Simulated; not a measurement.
Crystal: CuO2.

```
Cu O
1.0
     1.41261   -5.21075    0.00000
     1.41261    5.21075    0.00000
     0.00000    0.00000    4.34342
Cu O
2 4
Cartesian
  1.4126 3.4677 3.2576
  1.4126 -3.4677 1.0859
  1.4126 -3.0115 3.2576
  1.4126 3.0115 1.0859
  1.4126 -0.5366 3.2576
  1.4126 0.5366 1.0859
```

The cell comes from a database or a generator and needn't be the stable form of this composition.

| Property | Result |
| --- | --- |
| Program | unnamed code |
| Task | single point |
| Functional | PBEsol |
| Potentials or basis | built-in PAW |
| Cutoff | 420 eV (not typed: the program's choice for these potentials) |
| k mesh | 10 × 10 × 6 |
| Occupations | fermi-dirac, width 0.05 eV |
| Spin | no spin polarisation |

On this cell: pressure -8.7 GPa; largest force 0.517 eV/Å; band gap on the k mesh none (metal or under the smearing width).

The same run follows on a disturbed copy (atoms moved at random, drawn with an rms of 0.05 Å):

```xyz
6
Lattice="1.4126 -5.2107 0.0000 1.4126 5.2107 0.0000 0.0000 0.0000 4.3434" Properties=species:S:1:pos:R:3 pbc="T T T"
Cu    1.3796    3.4241    3.2743
Cu    1.4091   -3.4891    1.1046
O     1.4712   -3.0351    3.2817
O     1.3617    3.0258    1.1411
O     1.3642   -0.5733    3.2626
O     1.4057    0.5579    1.0926
```

Task: What does the disturbed cell give?

Result: The energy (extrapolated to zero smearing) moves by +12.4 meV/atom; pressure -7.5 GPa; largest force 0.992 eV/Å; band gap on the k mesh none (metal or under the smearing width).

Forces in eV/Å, atoms in the order of the input:
```
Cu   0.752  0.539 -0.023
Cu  -0.408  0.826  0.056
O   -0.921  0.152  0.122
O    0.438 -0.865 -0.209
O    0.058 -0.489  0.067
O    0.080 -0.163 -0.013
```

Stress tensor (GPa, compression positive):
```
-9.51  3.23 -0.02
 3.23 -6.69 -0.18
-0.02 -0.18 -6.31
```

Caveats: the run has no spin polarisation; semilocal functionals often make such compounds metallic where correlation or magnetic order opens a gap, which also shifts bond lengths; the PAW data sets come from PBE, with cores solved anew for the run's functional, which leaves a small shift of forces and pressure.

Run times: of two timed runs behind this (PBEsol single point; inputs of 6 atoms), the shorter needed 20 s of wall time and the longer 77 s, on one thread of Intel Xeon at 2.3 GHz. Launch command: `dft run input.yaml --threads 1 --pin off --max-ram 3584MiB --backend cpu --events-out ev --progress --plain --runs-dir out`. The hosts were shared, and the program was a development build.
